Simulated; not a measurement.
# TaTiCN (R3m): band structure with HSE06

Aim: the band structure of TaTiCN with HSE06.

Everything below comes from runs of the program. Logs are shortened: lines on timing, memory, paths and dates and some standing lists are left out, and cuts for length are marked.

## (1) Starting point

Symmetry: R3m, No. 160, trigonal system. Conventional cell: a = 3.093 Å, b = 3.093 Å, c = 15.254 Å, α = 90.00°, β = 90.00°, γ = 120.00°. Ta (site symmetry 3m) is surrounded by 3 C at 2.18 Å and 3 N at 2.23 Å. Ti (site symmetry 3m) is surrounded by 3 C at 2.14 Å and 3 N at 2.23 Å. N (site symmetry 3m) has 3 Ti at 2.23 Å and 3 Ta at 2.23 Å as nearest neighbours. Around C (site symmetry 3m) lie 3 Ti at 2.14 Å and 3 Ta at 2.18 Å.

The cell comes from a database or a generator and needn't be the stable form of this composition.

## (2) Band structure, HSE06

Input file input:

```
crystal:
  lattice:
    - [1.5465851296, 0.8929213409, 5.0847664385]
    - [-1.5465851296, 0.8929213409, 5.0847664385]
    - [0.0, -1.7858426818, 5.0847664385]
  atoms:
    - { symbol: Ta, position: [0.746941, 0.746941, 0.746941] }
    - { symbol: Ti, position: [0.254392, 0.254392, 0.254392] }
    - { symbol: "N", position: [0.50071, 0.50071, 0.50071] }
    - { symbol: C, position: [0.997956, 0.997956, 0.997956] }
hamiltonian:
  xc: hse06
  pseudopotentials: { kind: paw }
kpoints:
  mp_grid: { grid: [8, 8, 8] }
  band_path:
    path:
      - [[0.0, 0.0, 0.0], [0.5, 0.0, 0.0], [0.5, 0.1872252473, -0.1872252473]]
      - [[0.8127747527, 0.5, 0.1872252473], [0.5, 0.5, 0.5], [0.0, 0.0, 0.0], [0.3436126237, 0.0, -0.3436126237]]
      - [[0.6563873763, 0.3436126237, 0.0], [0.5, 0.5, 0.0], [0.6563873763, 0.6563873763, 0.1872252473], [0.5, 0.5, 0.5]]
      - [[0.5, 0.0, 0.0], [0.8127747527, 0.3436126237, 0.3436126237]]
    npoints: 4
scf:
  occupations: { method: fermi_dirac, width: 0.05 }
  n_extra_bands: 10
output:
  forces: true
  stress: true
  eigenvalues: true
  fatbands: false
```

Potentials or basis: built-in PAW.

The program printed:

```text
Warning: output.stress: scf.convergence.dr2_threshold = 1e-7 eV (the SCF's general default) is looser than the 4e-10 eV advised for a printed stress (1e-10 eV for each atom of the cell: 4). What an SCF threshold leaves in a stress goes as its square root, and in the free energy as the threshold itself, and one threshold admits the most on a small cell: of the crystals measured, under no hybrid functional and no lock of the moments, on runs that ended without the residual-converged pass, on stresses that held no estimate of that error, the worst erred by over 100 MPa in a component at 1e-7 eV an atom and by under 5 at 1e-10. Set scf.convergence.dr2_threshold to 4e-10 eV or tighter. The threshold is an SCF's pass mark: one that does not reach it within its budget of iterations ends unconverged, or closes short of it on a stop that the run arms, and scf.convergence.dr2_threshold's page says what that costs each kind of run
Warning: output.stress: scf.exx.energy_threshold = 1e-6 eV is looser than the 4e-8 eV advised for a stress under a hybrid functional (1e-8 eV for each atom of the cell: 4). Every SCF of the exchange loop can meet its threshold on dr2 while the loop round them stops early: no threshold on dr2 bounds what that leaves in the stress. Set scf.exx.energy_threshold to 4e-8 eV or tighter. The threshold is the loop's pass mark: a loop that does not reach it within its budget of cycles ends unconverged, and scf.exx.energy_threshold's page has the law
basis.fft_grid_basis auto: the FFT boxes are laid along the combinations [[1, 0, -1], [0, 1, -1], [0, 0, 1]] of the cell's own vectors, 3.093, 3.093 and 5.389 Å long. The dense box has 24×24×40 points. Along the cell's own vectors, as sized, it would have 40×40×40, 2.78 times as many. Of the 6 symmetry operations that the crystal satisfies within crystal.symmetry.tolerance (time reversal apart; of a slab, those that keep its plane) the dense box along the cell's own vectors carries 6, and the one as laid loses 4 of those. basis.fft_grid_basis: typed keeps the cell's own vectors: state it where this run's energies or levels are differenced outside the engine with another run's, or held beside a run that keeps those vectors.
scf.n_extra_bands = 10 over 17 filled bands (N_el = 34.0): the run solves 27 bands
GPUs: using 1 of 1 available (devices: 1).
Engine: dft, x86_64-unknown-linux-gnu
Pseudopotentials: kind: paw
Pseudopotential: Ta, paw, valence charge 13, recommended cutoff 420 eV (normal), Ta.paw
Pseudopotential: Ti, paw, valence charge 12, recommended cutoff 420 eV (normal), Ti.paw
Pseudopotential: N, paw, valence charge 5, recommended cutoff 420 eV (normal), N.paw
Pseudopotential: C, paw, valence charge 4, recommended cutoff 420 eV (normal), C.paw
Functional definition: HSE06
  parameter a = 0.25
  parameter omega = 0.11/bohr
  exchange = pbe_x - a*pbe_x_sr(omega) + a*exact_x_sr(omega)
  correlation = pbe_c
device memory: the entry about to start is reckoned to put 1.3 GiB on a device that reports 58.1 GiB free (of which the cap on the GPU budget leaves the run 18.0 GiB)
GPU FFT provider: cuFFT
GPU libraries: cuBLAS 13.8.2, cuFFT 12.4.0, cuSOLVER 12.3.4
Crystal: 4 atoms, lattice volume = 42.132 Å³
Basis set: ecut = 420 eV, 821 PW (Γ), FFT grids on a1−a3, a2−a3, a3, exchange–correlation on 48×48×80 points (8 copies of the dense FFT grid, shifted against one another)
Bands: 27, of which v1, the nominal top of the filled ones, is band 17 counted from 1 (16 counted from 0)
Symmetry: 6 space group operations
Space group: R3m (ITA 160), of the structure as read, at distance tolerance 3.5e-5 Å
k-points: 65 of 512 (time reversal used)
Non-local potential: Ta, projectors of the file, l = 0: 3, l = 1: 2, l = 2: 2, l = 3: 1
Non-local potential: Ti, projectors of the file, l = 0: 3, l = 1: 2, l = 2: 3, l = 3: 1
Non-local potential: N, projectors of the file, l = 0: 2, l = 1: 2, l = 2: 1
Non-local potential: C, projectors of the file, l = 0: 2, l = 1: 2, l = 2: 1
PAW form: soft (Blöchl's): semilocal exchange-correlation on the pseudo side does not see the compensation charge
PAW frozen core: Ta, regenerated for the run's functional, and the local potential with it (the file was generated under x = pbe(κ = 0.804, μ = 0.2195149727645171), c = pbe(β = 0.06672455060314922))
PAW frozen core: Ti, regenerated for the run's functional, and the local potential with it (the file was generated under x = pbe(κ = 0.804, μ = 0.2195149727645171), c = pbe(β = 0.06672455060314922))
PAW frozen core: N, regenerated for the run's functional, and the local potential with it (the file was generated under x = pbe(κ = 0.804, μ = 0.2195149727645171), c = pbe(β = 0.06672455060314922))
PAW frozen core: C, regenerated for the run's functional, and the local potential with it (the file was generated under x = pbe(κ = 0.804, μ = 0.2195149727645171), c = pbe(β = 0.06672455060314922))
PAW one-centre angular grid: Ta, 590 points (default); XC on 64 Gauss nodes
PAW one-centre angular grid: Ti, 590 points (default); XC on 64 Gauss nodes
PAW one-centre angular grid: N, 110 points (default); XC on 64 Gauss nodes
PAW one-centre angular grid: C, 110 points (default); XC on 64 Gauss nodes
Initial density: superposition of atomic densities (neutral atoms: chi_scale 0, normalization atom), corrected by the library's trained network
Initial wavefunctions: pseudopotential atomic-orbital guess
GPU buffer pool allocated for 23040 grid points (all kernels)
GPU transforms: local potential and band sums: pruned to the plane-wave sphere, on 24×24×40
[... 46 lines left out ...]
SCF iter   4: F=—  HF=-13071.254165 eV  |F-HF|=—  |Δ(HF+E_count)|=   4.71e-8  Δρ=2.97e-6  dr2=1.00e-8  ethr=5.69e-10  ⟨swp⟩=3.5  Hψ=3119  notcnv=0  defer=1
SCF iter   5: F=—  HF=-13071.254165 eV  |F-HF|=—  |Δ(HF+E_count)|=   2.27e-8  Δρ=1.90e-6  dr2=1.45e-9  ethr=2.36e-11  ⟨swp⟩=5.0  Hψ=5144  notcnv=0  defer=3
SCF iter   6: F=—  HF=-13071.254165 eV  |F-HF|=—  |Δ(HF+E_count)|=  4.71e-10  Δρ=5.30e-7  dr2=2.88e-10  ethr=3.97e-12  ⟨swp⟩=3.0  Hψ=3376  notcnv=0
SCF iter   7: F=-13071.254165 eV  HF=-13071.254165 eV  |F-HF|=1.33e-10  |Δ(HF+E_count)|=  6.91e-10  Δρ=4.21e-7  dr2=1.56e-10  ethr=1.00e-12  ⟨swp⟩=3.0  Hψ=3389  notcnv=0
SCF 3 converged in 7 iterations: F = -13071.254165 eV  dr2 = 1.56e-10
  Residual-converged pass: ⟨swp⟩=3.0  Hψ=3627  notcnv=0  max |occ|·‖R‖ = 2.7e-7 eV (tolerance 2.7e-7 eV)  dr2=1.56e-10  dr2_onsite=4.48e-12  max |Δocc| = 3.2e-13
hybrid outer 2: dexx = +8.492e-7 eV, tail = 1.72e-8 eV, Δε = 1.63e-3 eV (about 3.37e-5 eV left of the loop's levels), ΔF = 1.02e-2 eV/Å (tail 1.27e-3)
GPU FFT provider: cuFFT
GPU libraries: cuBLAS 13.8.2, cuFFT 12.4.0, cuSOLVER 12.3.4
GPU buffer pool allocated for 23040 grid points (all kernels)
GPU transforms: local potential and band sums: pruned to the plane-wave sphere, on 24×24×40
Exchange kernel: α = 0.2500, screened, ω = 0.2079 Å⁻¹, Wigner–Seitz truncation, v(0) = 1046.8362 eV·Å³, q-mesh 8×8×8, nearest image of the exchange supercell L = 24.75 Å, pair-density grid 18×18×36, without the augmentation charges, whose exchange is taken in its separable form by FFT convolution over the k-point mesh (the finest that the files' search goes to), smooth part of the exact exchange by density-matrix convolution in up to 9.67 GiB of GPU memory as planned if the GPU has room (build and FFT work areas not counted)
Frozen-core exchange: fock
SCF iter   1: F=—  HF=-13071.254165 eV  |F-HF|=—  |Δ(HF+E_count)|=         —  Δρ=3.61e-6  dr2=1.07e-8  ethr=2.53e-10  ⟨swp⟩=6.6  Hψ=4420  notcnv=0
SCF iter   2: F=—  HF=-13071.254165 eV  |F-HF|=—  |Δ(HF+E_count)|=   1.43e-9  Δρ=1.57e-6  dr2=1.17e-9  ethr=3.05e-11  ⟨swp⟩=2.0  Hψ=2885  notcnv=0
SCF iter   3: F=—  HF=-13071.254165 eV  |F-HF|=—  |Δ(HF+E_count)|=  2.56e-10  Δρ=3.26e-7  dr2=1.65e-10  ethr=2.45e-12  ⟨swp⟩=3.0  Hψ=3078  notcnv=0
SCF iter   4: F=-13071.254165 eV  HF=-13071.254165 eV  |F-HF|=8.19e-11  |Δ(HF+E_count)|=  5.44e-10  Δρ=3.53e-7  dr2=9.43e-11  ethr=1.00e-12  ⟨swp⟩=3.0  Hψ=3604  notcnv=0
SCF 4 converged in 4 iterations: F = -13071.254165 eV  dr2 = 9.43e-11
  Residual-converged pass: ⟨swp⟩=3.0  Hψ=3276  notcnv=0  max |occ|·‖R‖ = 2.7e-7 eV (tolerance 2.7e-7 eV)  dr2=9.45e-11  dr2_onsite=3.37e-12  max |Δocc| = 6.0e-13
hybrid outer 3: dexx = +6.474e-10 eV, tail = 2.03e-10 eV, Δε = 8.41e-5 eV (about 1.01e-5 eV left of the loop's levels), ΔF = 6.58e-5 eV/Å (tail 1.51e-4)
device memory: the entry about to start is reckoned to put 0.5 GiB on a device that reports 51.7 GiB free (of which the cap on the GPU budget leaves the run 18.0 GiB)
NSCF: frozen V_eff on 40 k-points, pencils in batches of 32, up to order 120
hybrid SCF converged: 3 outer / 19 inner (+8 warm-up), last move |dexx| = 6.47e-10 eV, tail = 2.03e-10 eV
Stability not checked: this state was not tested for a lower state beside it, because the functional holds exact exchange (a hybrid, or Hartree-Fock), whose exchange loop this test does not read (fock_operator; see scf.lower_state_search)
Free energy (F): -13071.254165 eV
Frozen-core exchange: fock
Harris-Foulkes:  -13071.254165 eV  (|F-HF|=8.19e-11)
Internal energy: -13071.247106 eV  (E = F + TS)
E sigma→0 (E₀):  -13071.250635 eV
Entropy (-TS):   -0.007059 eV (-1.765 meV/atom)
Fermi energy:    18.310777 eV
--- Per-component energies (eV) ---
  E_band       = -237.188091
  E_kinetic    = 859.297991
  E_local      = -1363.776632  (includes V_loc(G=0)·N_el)
  E_nonlocal   = 89.967897
  E_hartree    = 507.385824
  E_xc         = -343.177284
  E_vxc        = -372.143124  (∫ρ·V_xc dr)
  E_exx        = -98.163782  (= α·E_x^exact, valence–valence)
  E_paw        = -9653.961028  (= ΣΔE_a)
  E_vpaw       = -268.978844  (= ΣTr[D̂ρ^β])
  E_aug_tail   = 0.000371  (compensation charges beyond the density's cutoff)
  E_ewald      = -3065.256174
  E_core_change = -3.564289  (= ΣΔE_core)
  E_smearing   = -0.007059  (= −TS)
  E_closure    = -0.000000  (closes the sum)
  Σ components = -13071.254165   (vs F -13071.254165, Δ=0.00e0)
--- Forces (eV/Å), atoms counted from 1 ---
  atom   1  Ta    -0.00000000     0.00000000    -0.14222140
  atom   2  Ti     0.00000000    -0.00000000     0.21483154
  atom   3  N      0.00000000    -0.00000000    -0.00277204
  atom   4  C      0.00000000    -0.00000000    -0.06983038
  max |Σ_I F_I| component: 7.71e-6 eV/Å
--- Stress (GPa, compression-positive) ---
       -7.707651       0.000000      -0.000000
        0.000000      -7.707651      -0.000000
       -0.000000      -0.000000      -8.295310
  P = ⅓ Tr σ = -7.9035 GPa (-79.035 kbar)
--- Band table (eV; the first three rows and the last of 65) ---
  k-point 0: bands = ["-54.4944", "-44.3974", "-19.9279", "-19.3547", "-19.3547", "-18.9785", "-18.8406", "-18.8406", "-0.5464", "4.7359", "8.6838", "11.9136", "11.9136", "16.2734", "16.4855", "16.4855", "17.4401", "17.4401", "17.4958", "19.3176", "19.3176", "21.0860", "21.0860", "22.1859", "23.2250", "25.6254", "27.1198"]
  k-point 1: bands = ["-54.4874", "-44.3904", "-19.8891", "-19.4730", "-19.3804", "-18.9864", "-18.8999", "-18.8538", "-0.3054", "4.6473", "9.1235", "11.9597", "12.0824", "14.5119", "15.3072", "15.5032", "17.3116", "18.4433", "18.5461", "19.8516", "20.4487", "20.8772", "21.0478", "22.1112", "24.4600", "25.9911", "26.8634"]
  k-point 2: bands = ["-54.4704", "-44.3737", "-19.7946", "-19.7444", "-19.4416", "-19.0433", "-19.0075", "-18.8852", "0.2140", "4.6659", "10.0475", "11.6564", "12.4073", "12.5150", "14.0410", "14.5403", "17.0493", "19.6706", "19.7045", "20.1342", "20.5635", "21.5493", "21.6822", "22.6735", "25.0183", "26.3185", "27.1338"]
  k-point 64: bands = ["-54.4944", "-44.3977", "-19.7838", "-19.3534", "-19.3534", "-19.1437", "-18.8429", "-18.8429", "-0.1421", "3.6467", "11.5289", "12.4043", "12.7950", "12.7950", "14.0797", "14.0797", "18.6584", "18.6584", "18.9970", "19.5380", "19.5380", "19.7420", "22.2993", "22.2993", "25.0161", "25.0161", "26.0554"]
```

Run time: 3.7 min. Hardware: 1 × NVIDIA H100 80GB HBM3 with 2 threads of AMD EPYC 7R13 (Zen 3), shared host; peak memory 5.9 GiB.

What came out:

```yaml
Free_energy: -13071.2542 eV
Pressure: -7.9 GPa
Largest_force: 0.215 eV/Å
Band_gap_on_the_k_mesh: none (metal or under the smearing width)
```

Forces in eV/Å, atoms in the order of the input:
```
Ta   0.000  0.000 -0.142
Ti   0.000  0.000  0.215
N    0.000  0.000 -0.003
C    0.000  0.000 -0.070
```

Levels at the corners of the path, in eV from the Fermi level:
```
point  band 15  band 16  band 17  band 18  band 19  band 20
    Γ    -1.83    -1.83    -0.87    -0.87    -0.81     1.01
    L    -5.23    -4.34    -1.35     0.56     2.60     3.04
   B1    -5.49    -4.79     0.49     0.69     2.22     3.01
    B    -5.49    -4.79     0.49     0.69     2.22     3.01
    Z    -4.23    -4.23     0.35     0.35     0.69     1.23
    Γ    -1.83    -1.83    -0.87    -0.87    -0.81     1.01
    X    -5.53    -4.82     0.42     1.39     1.76     2.88
    Q    -5.53    -4.82     0.42     1.39     1.76     2.88
    F    -4.19    -3.29    -3.12     2.39     2.59     2.64
   P1    -4.44    -3.32    -2.97     2.28     2.42     2.79
    Z    -4.23    -4.23     0.35     0.35     0.69     1.23
    L    -5.23    -4.34    -1.35     0.56     2.60     3.04
    P    -4.44    -3.32    -2.97     2.28     2.42     2.79
```

Caveat: the pressure holds a Pulay correction of +0.3 GPa for the finite cutoff; spin-orbit coupling is left out, which moves the levels of the heavy elements; the PAW data sets come from PBE, with cores solved anew for the run's functional, which leaves a small shift of forces and pressure; the thresholds are loose for stress.
